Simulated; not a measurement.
# Cd: which structure is lowest, part 2 of 3

Which of 3 starting structures gives the lowest energy for Cd? Each is relaxed alike.

DFT PBE, scalar-relativistic, plane waves, PAW.

## 6. Probe: one point at the start (candidate B)

Input file input.yaml:

```yaml
crystal:
  lattice:
    - [3.0930676374, 0.0, 0.0]
    - [-1.5465338187, 2.6786751496, 0.0]
    - [0.0, 0.0, 10.43073696]
  atoms:
    - { symbol: Cd, position: [0.0, 0.0, 0.0] }
    - { symbol: Cd, position: [0.33333333, 0.66666667, 0.25] }
    - { symbol: Cd, position: [0.0, 0.0, 0.5] }
    - { symbol: Cd, position: [0.66666667, 0.33333333, 0.75] }
basis:
  ecutwfc: 420
kpoints:
  mp_grid: { grid: [6, 6, 2] }
hamiltonian:
  xc: pbe
scf:
  occupations: { method: gaussian, width: 0.1 }
  lower_state_search: "off"
output:
  forces: true
  stress: true
  eigenvalues: true
```

The program printed, cut to the lines that bear on the results:

```text
Warning: RAYON_NUM_THREADS=1 ignored (pool sized by the plan → 1); use --threads N
[...]
Pseudopotentials: kind: paw
Pseudopotential: Cd, paw, valence charge 20, recommended cutoff 420 eV (normal), Cd.paw
Functional definition: PBE
[...]
Crystal: 4 atoms, lattice volume = 86.422 Å³
Basis set: ecut = 420 eV, 1679 PW (Γ), exchange–correlation on 48×48×144 points (8 copies of the dense FFT grid, shifted against one another)
[...]
--- Forces (eV/Å), atoms counted from 1 ---
  atom   1  Cd    -0.00000000     0.00000000    -0.00000000
  atom   2  Cd     0.00000000    -0.00000000     0.00000000
  atom   3  Cd     0.00000000     0.00000000     0.00000000
  atom   4  Cd     0.00000000     0.00000000     0.00000000
[...]
--- Stress (GPa, compression-positive) ---
        1.341889       0.000000       0.000000
       -0.000000       1.341889       0.000000
        0.000000       0.000000       6.529074
  P = ⅓ Tr σ = 3.0710 GPa (30.710 kbar)
--- Band table (eV; the first three rows and the last of 14) ---
[...]
```

Run time: 2.9 s. Hardware: 1 thread of an Arm CPU, shared host; peak memory 0.33 GiB.

From the probe: pressure 3.1 GPa, largest force 0.00 eV/Å, gap on this mesh none (metal). By this gap the next run takes a mesh of 18×18×6.

## 7. Full relaxation (candidate B)

Changes to input.yaml since step 6:

```diff
@@ -13,3 +13,3 @@
 kpoints:
-  mp_grid: { grid: [6, 6, 2] }
+  mp_grid: { grid: [18, 18, 6] }
 hamiltonian:
@@ -18,3 +18,2 @@
   occupations: { method: gaussian, width: 0.1 }
-  lower_state_search: "off"
 output:
@@ -23 +22,6 @@
   eigenvalues: true
+relax:
+  adjacent_minimum: "off"
+  f_tol: 0.01
+  max_steps: 80
+  cell: { stress_tol: 0.05 }
```

The program printed:

```text
Warning: RAYON_NUM_THREADS=1 ignored (pool sized by the plan → 1); use --threads N
Engine: dft, aarch64-unknown-linux-gnu
Pseudopotentials: kind: paw
Pseudopotential: Cd, paw, valence charge 20, recommended cutoff 420 eV (normal), Cd.paw
Functional definition: PBE
  parameter kappa = 0.804
  parameter beta = 0.06672455060314922
  exchange = pbe_x(kappa = kappa, mu = beta*pi^2/3)
  correlation = pbe_c(beta = beta)
Crystal: 4 atoms, lattice volume = 86.422 Å³
Basis set: ecut = 420 eV, 1679 PW (Γ), exchange–correlation on 48×48×144 points (8 copies of the dense FFT grid, shifted against one another)
Bands: 48, of which v1, the nominal top of the filled ones, is band 40 counted from 1 (39 counted from 0)
Symmetry: 24 space group operations
Space group: P63/mmc (ITA 194), of the structure as read, at distance tolerance 4.4e-5 Å
k-points: 148 of 1944
Non-local potential: Cd, projectors of the file, l = 0: 3, l = 1: 2, l = 2: 2, l = 3: 1
PAW form: soft (Blöchl's): semilocal exchange-correlation on the pseudo side does not see the compensation charge
PAW one-centre angular grid: Cd, 590 points (default); XC on 64 Gauss nodes
Initial density: superposition of atomic densities (neutral atoms: chi_scale 0, normalization atom), corrected by the library's trained network
Initial wavefunctions: pseudopotential atomic-orbital guess
Functional: x = pbe(κ = 0.804, μ = 0.2195149727645171), c = pbe(β = 0.06672455060314922)
SCF iter   1: F=—  HF=-33017.735780 eV  |F-HF|=—  |Δ(HF+E_count)|=         —  Δρ=7.55e-4  dr2=8.51e-4  ethr=1.77e-3  ⟨swp⟩=6.2  Hψ=24277  notcnv=0  defer=59
preconditioner: auto → Kerker (q_TF=auto, 2.693 Å⁻¹)  [metal: Δε(μ)=0.010 eV  Ē_g=13.065 eV  σ=0.100 eV  W_gap=0.06  n_scr=38 (ndim 8)  ℏωp=27.7 eV  f_vac=0.000  D(μ)=1.24/eV (n_scr^D=4)]
SCF iter   2: F=—  HF=-33017.736737 eV  |F-HF|=—  |Δ(HF+E_count)|=   9.57e-4  Δρ=4.87e-4  dr2=4.27e-4  ethr=1.06e-6  ⟨swp⟩=2.2  Hψ=11647  notcnv=0  defer=70
SCF iter   3: F=—  HF=-33017.736768 eV  |F-HF|=—  |Δ(HF+E_count)|=   3.10e-5  Δρ=1.11e-4  dr2=4.11e-5  ethr=5.34e-7  ⟨swp⟩=2.0  Hψ=7407  notcnv=0  defer=70
SCF iter   4: F=—  HF=-33017.736768 eV  |F-HF|=—  |Δ(HF+E_count)|=   6.70e-8  Δρ=5.41e-5  dr2=3.12e-6  ethr=5.13e-8  ⟨swp⟩=2.0  Hψ=7139  notcnv=0  defer=70
SCF iter   5: F=—  HF=-33017.736768 eV  |F-HF|=—  |Δ(HF+E_count)|=   3.44e-7  Δρ=2.14e-5  dr2=3.64e-7  ethr=3.90e-9  ⟨swp⟩=2.0  Hψ=10310  notcnv=0  defer=70
SCF iter   6: F=-33017.736768 eV  HF=-33017.736768 eV  |F-HF|=2.35e-9  |Δ(HF+E_count)|=   3.17e-9  Δρ=5.38e-6  dr2=1.97e-8  ethr=1.25e-10  ⟨swp⟩=8.2  Hψ=28202  notcnv=0
SCF 1 converged in 6 iterations: F = -33017.736768 eV  dr2 = 1.97e-8
relax step   1: F+E_penalty+E_count = -33017.73676832 eV  Δ(F+E_penalty+E_count) = +0.000e0 eV  max|allowed force component| = 7.401e-17 eV/Å  Δτ_max = 0.0000 Å  P = +2.509 GPa  Ω = 86.422 Å³  (6 SCF iters, dr2 threshold 1.00e-7 eV, accepted)
Crystal: 4 atoms, lattice volume = 91.701 Å³
Basis set: ecut = 420 eV, 1775 PW (Γ), exchange–correlation on 48×48×144 points (8 copies of the dense FFT grid, shifted against one another)
Initial density: handed on by an earlier stage of this run
Initial wavefunctions: those handed on with the density
iter 1 solved again at ethr=8.89e-6 eV; its pass at ethr=3.10e-3 eV (dr2=7.11e-3 eV) is discarded
SCF iter   1: F=—  HF=-33017.771162 eV  |F-HF|=—  |Δ(HF+E_count)|=         —  Δρ=2.83e-3  dr2=8.43e-3  ethr=8.89e-6  ⟨swp⟩=1.7  Hψ=31271  notcnv=0
preconditioner: auto → Kerker (q_TF=auto, 2.667 Å⁻¹)  [metal: Δε(μ)=0.049 eV  Ē_g=12.773 eV  σ=0.100 eV  W_gap=0.27  n_scr=38 (ndim 8)  ℏωp=26.9 eV  f_vac=0.000  D(μ)=1.20/eV (n_scr^D=4)]
SCF iter   2: F=—  HF=-33017.769013 eV  |F-HF|=—  |Δ(HF+E_count)|=   2.15e-3  Δρ=1.26e-3  dr2=1.97e-3  ethr=8.89e-6  ⟨swp⟩=2.6  Hψ=9978  notcnv=0
SCF iter   3: F=—  HF=-33017.768474 eV  |F-HF|=—  |Δ(HF+E_count)|=   5.39e-4  Δρ=4.76e-4  dr2=2.19e-4  ethr=2.46e-6  ⟨swp⟩=2.1  Hψ=8995  notcnv=0
SCF iter   4: F=—  HF=-33017.768472 eV  |F-HF|=—  |Δ(HF+E_count)|=   2.86e-6  Δρ=1.25e-4  dr2=8.27e-6  ethr=2.74e-7  ⟨swp⟩=2.0  Hψ=10064  notcnv=0
SCF iter   5: F=-33017.768475 eV  HF=-33017.768474 eV  |F-HF|=9.35e-8  |Δ(HF+E_count)|=   2.85e-6  Δρ=2.21e-5  dr2=3.79e-7  ethr=5.00e-10  ⟨swp⟩=2.8  Hψ=25521  notcnv=0
SCF 2 converged in 5 iterations: F = -33017.768475 eV  dr2 = 3.79e-7
relax step   2: F+E_penalty+E_count = -33017.76847450 eV  Δ(F+E_penalty+E_count) = -3.171e-2 eV  max|allowed force component| = 1.295e-16 eV/Å  Δτ_max = 0.0000 Å  P = -0.287 GPa  Ω = 91.701 Å³  energy of the carried Pulay correction = -1.991e-3 eV  (5 SCF iters, dr2 threshold 4.00e-7 eV, accepted)
Crystal: 4 atoms, lattice volume = 91.137 Å³
Basis set: ecut = 420 eV, 1763 PW (Γ), exchange–correlation on 48×48×144 points (8 copies of the dense FFT grid, shifted against one another)
iter 1 solved again at ethr=3.73e-8 eV; its pass at ethr=3.10e-3 eV (dr2=2.98e-5 eV) is discarded
SCF iter   1: F=—  HF=-33017.769331 eV  |F-HF|=—  |Δ(HF+E_count)|=         —  Δρ=2.77e-4  dr2=7.97e-5  ethr=3.73e-8  ⟨swp⟩=3.8  Hψ=32804  notcnv=0
eigensolver tolerance schedule calibrated: the retry pair's looser diagonalisation under-reported the residual by θ = 0.63 (0.13/decade); ethr = c·dr2/N_el runs at the constant in force after the calibration composes with the one it found (an armed cap, an earlier calibration), c = 6.2e-2
preconditioner: auto → Kerker (q_TF=auto, 2.670 Å⁻¹)  [metal: Δε(μ)=0.044 eV  Ē_g=12.760 eV  σ=0.100 eV  W_gap=0.24  n_scr=38 (ndim 8)  ℏωp=26.9 eV  f_vac=0.000  D(μ)=1.23/eV (n_scr^D=4)]
SCF iter   2: F=—  HF=-33017.769295 eV  |F-HF|=—  |Δ(HF+E_count)|=   3.57e-5  Δρ=1.25e-4  dr2=1.85e-5  ethr=3.73e-8  ⟨swp⟩=2.0  Hψ=10068  notcnv=0
SCF iter   3: F=—  HF=-33017.769290 eV  |F-HF|=—  |Δ(HF+E_count)|=   4.83e-6  Δρ=4.66e-5  dr2=2.05e-6  ethr=1.43e-8  ⟨swp⟩=2.0  Hψ=10050  notcnv=0
SCF iter   4: F=-33017.769290 eV  HF=-33017.769290 eV  |F-HF|=8.39e-9  |Δ(HF+E_count)|=   5.54e-9  Δρ=1.17e-5  dr2=7.26e-8  ethr=2.05e-10  ⟨swp⟩=2.8  Hψ=24630  notcnv=0
SCF 3 converged in 4 iterations: F = -33017.769290 eV  dr2 = 7.26e-8
relax step   3: F+E_penalty+E_count = -33017.76929048 eV  Δ(F+E_penalty+E_count) = -8.160e-4 eV  max|allowed force component| = 1.480e-16 eV/Å  Δτ_max = 0.0000 Å  P = -0.037 GPa  Ω = 91.137 Å³  energy of the carried Pulay correction = -1.784e-3 eV  (4 SCF iters, dr2 threshold 2.65e-7 eV, accepted)
Crystal: 4 atoms, lattice volume = 91.045 Å³
iter 1 solved again at ethr=4.15e-9 eV; its pass at ethr=3.10e-3 eV (dr2=3.32e-6 eV) is discarded
SCF iter   1: F=—  HF=-33017.769374 eV  |F-HF|=—  |Δ(HF+E_count)|=         —  Δρ=5.50e-5  dr2=3.37e-6  ethr=4.15e-9  ⟨swp⟩=3.3  Hψ=31010  notcnv=0
preconditioner: auto → Kerker (q_TF=auto, 2.670 Å⁻¹)  [metal: Δε(μ)=0.040 eV  Ē_g=12.771 eV  σ=0.100 eV  W_gap=0.22  n_scr=38 (ndim 8)  ℏωp=27.0 eV  f_vac=0.000  D(μ)=1.26/eV (n_scr^D=4)]
SCF iter   2: F=—  HF=-33017.769358 eV  |F-HF|=—  |Δ(HF+E_count)|=   1.62e-5  Δρ=3.16e-5  dr2=1.15e-6  ethr=4.15e-9  ⟨swp⟩=2.1  Hψ=10169  notcnv=0
SCF iter   3: F=—  HF=-33017.769358 eV  |F-HF|=—  |Δ(HF+E_count)|=   1.12e-7  Δρ=1.09e-5  dr2=1.39e-7  ethr=1.43e-9  ⟨swp⟩=1.9  Hψ=10209  notcnv=0
SCF iter   4: F=-33017.769358 eV  HF=-33017.769358 eV  |F-HF|=2.52e-9  |Δ(HF+E_count)|=  6.69e-10  Δρ=2.50e-6  dr2=6.18e-9  ethr=1.23e-11  ⟨swp⟩=3.0  Hψ=25008  notcnv=0
SCF 4 converged in 4 iterations: F = -33017.769358 eV  dr2 = 6.18e-9
relax step   4: F+E_penalty+E_count = -33017.76935767 eV  Δ(F+E_penalty+E_count) = -6.719e-5 eV  max|allowed force component| = 1.295e-16 eV/Å  Δτ_max = 0.0000 Å  P = +0.006 GPa  Ω = 91.045 Å³  energy of the carried Pulay correction = -1.750e-3 eV  (4 SCF iters, dr2 threshold 9.85e-9 eV, accepted)
Initial wavefunctions: pseudopotential atomic-orbital guess (no wavefunctions were taken with the density)
iter 1 solved again at ethr=6.04e-9 eV; its pass at ethr=3.10e-3 eV (dr2=4.83e-6 eV) is discarded
SCF iter   1: F=—  HF=-33017.770964 eV  |F-HF|=—  |Δ(HF+E_count)|=         —  Δρ=1.37e-4  dr2=2.99e-6  ethr=6.04e-9  ⟨swp⟩=3.5  Hψ=42523  notcnv=0
SCF iter   2: F=—  HF=-33017.770948 eV  |F-HF|=—  |Δ(HF+E_count)|=   1.57e-5  Δρ=6.65e-5  dr2=7.72e-7  ethr=3.74e-9  ⟨swp⟩=2.1  Hψ=11096  notcnv=0
SCF iter   3: F=—  HF=-33017.770948 eV  |F-HF|=—  |Δ(HF+E_count)|=   4.14e-7  Δρ=1.77e-5  dr2=7.62e-8  ethr=9.65e-10  ⟨swp⟩=3.0  Hψ=12240  notcnv=0
SCF iter   4: F=—  HF=-33017.770948 eV  |F-HF|=—  |Δ(HF+E_count)|=   2.07e-8  Δρ=1.40e-6  dr2=7.45e-10  ethr=9.53e-11  ⟨swp⟩=2.0  Hψ=10669  notcnv=0
SCF iter   5: F=-33017.770948 eV  HF=-33017.770948 eV  |F-HF|=1.46e-11  |Δ(HF+E_count)|=  6.18e-10  Δρ=1.74e-7  dr2=3.83e-11  ethr=1.00e-12  ⟨swp⟩=2.8  Hψ=26869  notcnv=0
SCF 5 converged in 5 iterations: F = -33017.770948 eV  dr2 = 3.83e-11
relax step   5: F+E_penalty+E_count = -33017.77094847 eV  Δ(F+E_penalty+E_count) = -1.591e-3 eV  max|allowed force component| = 1.480e-16 eV/Å  Δτ_max = 0.0000 Å  P = -0.008 GPa  Ω = 91.045 Å³  stress off target by 2.61e-2 GPa  SCF on the basis re-selected at this cell (its energy is not comparable with the rows above)  (5 SCF iters)
basis re-selected at this cell: Δ(F+E_penalty+E_count) = -1.591e-3 eV, ΔP = -0.013 GPa vs the last step (what re-selecting the basis moved, of the pressure what is left beyond the Pulay correction that the steps carried, after the strain that the cell walked since its last selection, with what the two solves' SCF thresholds leave and, on support functions, any second-order correction that the steps lacked; it is no measure of the basis error at this ecutwfc). This SCF's stress stands 2.61e-2 GPa from its target on what of the cell is left free (relax.cell.stress_tol is 5.00e-2 GPa) and its largest allowed force component is 1.48e-16 eV/Å (relax.f_tol is 1.00e-2 eV/Å): within both
SCF converged after 5 iterations
Free energy (F): -33017.770948 eV
Harris-Foulkes:  -33017.770948 eV  (|F-HF|=1.46e-11)
Internal energy: -33017.764662 eV  (E = F + TS)
E sigma→0 (E₀):  -33017.767805 eV
Entropy (-TS):   -0.006286 eV (-1.572 meV/atom)
Fermi energy:    13.745610 eV
--- Per-component energies (eV) ---
  E_band       = -1644.058648
  E_kinetic    = 2018.465705
  E_local      = -12031.511918  (includes V_loc(G=0)·N_el)
  E_nonlocal   = 128.573876
  E_hartree    = 5641.286453
  E_xc         = -707.879018
  E_vxc        = -887.797265  (∫ρ·V_xc dr)
  E_paw        = -16328.822660  (= ΣΔE_a)
  E_vpaw       = -2154.361590  (= ΣTr[D̂ρ^β])
  E_aug_tail   = 0.000053  (compensation charges beyond the density's cutoff)
  E_ewald      = -11737.877154
  E_smearing   = -0.006286  (= −TS)
  E_closure    = 0.000000  (closes the sum)
  Σ components = -33017.770948   (vs F -33017.770948, Δ=0.00e0)
--- Forces (eV/Å), atoms counted from 1 ---
  atom   1  Cd    -0.00000000    -0.00000000    -0.00000000
  atom   2  Cd    -0.00000000    -0.00000000     0.00000000
  atom   3  Cd    -0.00000000    -0.00000000     0.00000000
  atom   4  Cd    -0.00000000     0.00000000     0.00000000
  max |Σ_I F_I| component: 4.63e-17 eV/Å
--- Stress (GPa, compression-positive) ---
       -0.024638       0.000000       0.000000
       -0.000000      -0.024638       0.000000
        0.000000       0.000000       0.026110
  P = ⅓ Tr σ = -0.0077 GPa (-0.077 kbar)
--- Band table (eV; the first three rows and the last of 148) ---
  k-point 0: bands = ["-89.2454", "-89.2453", "-89.2351", "-89.2350", "-50.3060", "-50.2971", "-50.2892", "-50.2831", "-50.2831", "-50.2829", "-50.2829", "-50.2803", "-50.2709", "-50.2709", "-50.2707", "-50.2707", "4.1860", "4.3764", "4.3896", "4.5645", "4.6459", "4.6459", "4.6630", "4.6630", "4.7082", "4.7082", "4.7362", "4.7362", "5.0093", "5.0093", "5.1411", "5.1411", "5.1898", "5.2063", "5.2063", "5.3562", "5.3562", "6.8029", "6.8131", "11.3345", "11.8466", "19.0302", "19.0307", "26.2083", "26.2083", "26.3858", "26.3869", "26.9790"]
  k-point 1: bands = ["-89.2454", "-89.2453", "-89.2351", "-89.2350", "-50.3056", "-50.2982", "-50.2881", "-50.2831", "-50.2831", "-50.2829", "-50.2829", "-50.2807", "-50.2709", "-50.2709", "-50.2707", "-50.2707", "4.1927", "4.3315", "4.4342", "4.5601", "4.6491", "4.6491", "4.6667", "4.6667", "4.7041", "4.7041", "4.7312", "4.7312", "5.0160", "5.0160", "5.1225", "5.1225", "5.2272", "5.2272", "5.2330", "5.3495", "5.3495", "6.3107", "7.3935", "10.5609", "12.6951", "17.6427", "20.4616", "25.9497", "26.2420", "26.2420", "26.4090", "26.7920"]
  k-point 2: bands = ["-89.2454", "-89.2453", "-89.2350", "-89.2350", "-50.3044", "-50.3004", "-50.2859", "-50.2831", "-50.2831", "-50.2829", "-50.2829", "-50.2818", "-50.2709", "-50.2709", "-50.2707", "-50.2707", "4.2122", "4.2841", "4.4804", "4.5454", "4.6581", "4.6581", "4.6744", "4.6744", "4.6961", "4.6961", "4.7181", "4.7181", "5.0344", "5.0344", "5.0912", "5.0912", "5.2641", "5.2641", "5.3301", "5.3301", "5.3647", "5.9035", "8.0651", "9.6556", "13.8248", "16.3078", "21.9218", "24.7886", "26.3415", "26.3415", "26.4711", "26.6651"]
  k-point 147: bands = ["-89.2434", "-89.2434", "-89.2332", "-89.2332", "-50.3024", "-50.3024", "-50.3016", "-50.3016", "-50.2966", "-50.2966", "-50.2892", "-50.2892", "-50.2862", "-50.2862", "-50.2850", "-50.2850", "4.3441", "4.3441", "4.4917", "4.4917", "4.6571", "4.6571", "4.6920", "4.6920", "4.8157", "4.8157", "4.8225", "4.8225", "4.9938", "4.9938", "5.0815", "5.0815", "5.3122", "5.3122", "5.3510", "5.3510", "13.3891", "13.3891", "13.5276", "13.5276", "13.9209", "13.9209", "16.3014", "16.3014", "16.4216", "16.4216", "17.0580", "17.0580"]
--- Relaxed structure (4 steps of the walk, 4 accepted, 1 SCFs on fresh bases) ---
  F+E_penalty+E_count = -33017.77094847 eV   max|allowed force component| = 1.480e-16 eV/Å   (the final SCF, on the basis selected at the relaxed cell)
  cell:  # Å, volume = 91.0451 Å³
    - [3.1417123438699384, 0.0, 0.0]
    - [-1.5708561719349692, 2.7208027011745184, 0.0]
    - [0.0, 0.0, 10.651067141439166]
  atoms:
    - { symbol: Cd, position: [-1.1745573780280038e-35, -1.8302313016756298e-35, -2.824893885600582e-37] }
    - { symbol: Cd, position: [0.3333333333333333, 0.6666666666666666, 0.24999999999999997] }
    - { symbol: Cd, position: [-8.454050774265548e-35, -1.7426985002911474e-34, 0.49999999999999994] }
    - { symbol: Cd, position: [0.6666666666666666, 0.3333333333333333, 0.7499999999999999] }
```

It took 2.6 min on 1 thread of an Arm CPU, shared host; peak memory 0.65 GiB.

Relaxation path:

```
step  energy from step 1 (eV/cell)  largest force component (eV/Å)  pressure (GPa)  volume (Å³)
   1                        0.0000                          0.0000            2.51        86.42
   2                       -0.0317                          0.0000           -0.29        91.70
   3                       -0.0325                          0.0000           -0.04        91.14
   4                       -0.0326                          0.0000            0.01        91.05
   5                       -0.0342                          0.0000           -0.01        91.05
```

Step 1 is the start. Step 5 repeats the geometry before it on a plane-wave basis chosen anew for that cell, so its energy need not be comparable with the rows above.

|  | before | after | change |
| --- | --- | --- | --- |
| a (Å) | 3.093 | 3.142 | +1.6 % |
| b (Å) | 3.093 | 3.142 | +1.6 % |
| c (Å) | 10.431 | 10.651 | +2.1 % |
| volume (Å³/atom) | 21.61 | 22.76 | +5.3 % |
| shortest distance (Å) | 3.093 | 3.142 | +1.6 % |
| space group (0.01 Å) | P6_3/mmc | P6_3/mmc | same |

The run keeps the 24 symmetry operations of the start, so it could not have lowered the symmetry.

## 8. Candidate C: structure listed in a database for this formula (R-3m, No. 166)

The structure is trigonal, space group R-3m (No. 166). The conventional cell has a = 3.216 Å, b = 3.216 Å, c = 7.348 Å, α = 90.00°, β = 90.00°, γ = 120.00°. Around Cd (site symmetry -3m) lie 12 Cd at 3.07 to 3.22 Å.

```cif
data_structure
_symmetry_space_group_name_H-M 'R-3m:H'
_symmetry_Int_Tables_number 166
_cell_length_a 3.2161
_cell_length_b 3.2161
_cell_length_c 7.3479
_cell_angle_alpha 90.000
_cell_angle_beta 90.000
_cell_angle_gamma 120.000
_cell_volume 65.82
loop_
_atom_site_label
_atom_site_type_symbol
_atom_site_symmetry_multiplicity
_atom_site_Wyckoff_symbol
_atom_site_fract_x
_atom_site_fract_y
_atom_site_fract_z
_atom_site_occupancy
Cd1 Cd 3 a 0.00000 0.00000 0.00000 1
```

## 9. Quick check of gap, pressure and forces (candidate C)

Input file input.yaml:

```yaml
crystal:
  lattice:
    - [1.6080291515, 0.9283960635, 2.44928741]
    - [-1.6080291515, 0.9283960635, 2.44928741]
    - [0.0, -1.856792127, 2.44928741]
  atoms:
    - { symbol: Cd, position: [0.0, 0.0, 0.0] }
basis:
  ecutwfc: 420
kpoints:
  mp_grid: { grid: [9, 9, 9] }
hamiltonian:
  xc: pbe
scf:
  occupations: { method: gaussian, width: 0.1 }
  lower_state_search: "off"
output:
  forces: true
  stress: true
  eigenvalues: true
```

The program printed, cut to the lines that bear on the results:

```text
Warning: RAYON_NUM_THREADS=1 ignored (pool sized by the plan → 1); use --threads N
[...]
Pseudopotentials: kind: paw
Pseudopotential: Cd, paw, valence charge 20, recommended cutoff 420 eV (normal), Cd.paw
Functional definition: PBE
[...]
Crystal: 1 atoms, lattice volume = 21.939 Å³
Basis set: ecut = 420 eV, 435 PW (Γ), exchange–correlation on 48×48×48 points (8 copies of the dense FFT grid, shifted against one another)
[...]
--- Forces (eV/Å), atoms counted from 1 ---
  atom   1  Cd     0.00000000     0.00000000    -0.00000000
[...]
--- Stress (GPa, compression-positive) ---
        2.332238      -0.000000      -0.000000
       -0.000000       2.332238       0.000000
       -0.000000       0.000000       2.180313
  P = ⅓ Tr σ = 2.2816 GPa (22.816 kbar)
--- Band table (eV; the first three rows and the last of 85) ---
  k-point 0: bands = ["-88.6313", "-49.6657", "-49.6657", "-49.6592", "5.1302", "5.1302", "5.3402", "5.6204", "5.6913", "5.6913", "27.2164", "28.2256", "28.2256", "30.8673"]
[...]
```

It took 1.7 s on 1 thread of an Arm CPU, shared host; peak memory 0.27 GiB.

Read-out: pressure 2.3 GPa, largest force 0.00 eV/Å, gap on this mesh none (metal). By this gap the next run takes a mesh of 21×21×21.

[end of part 2 of 3]
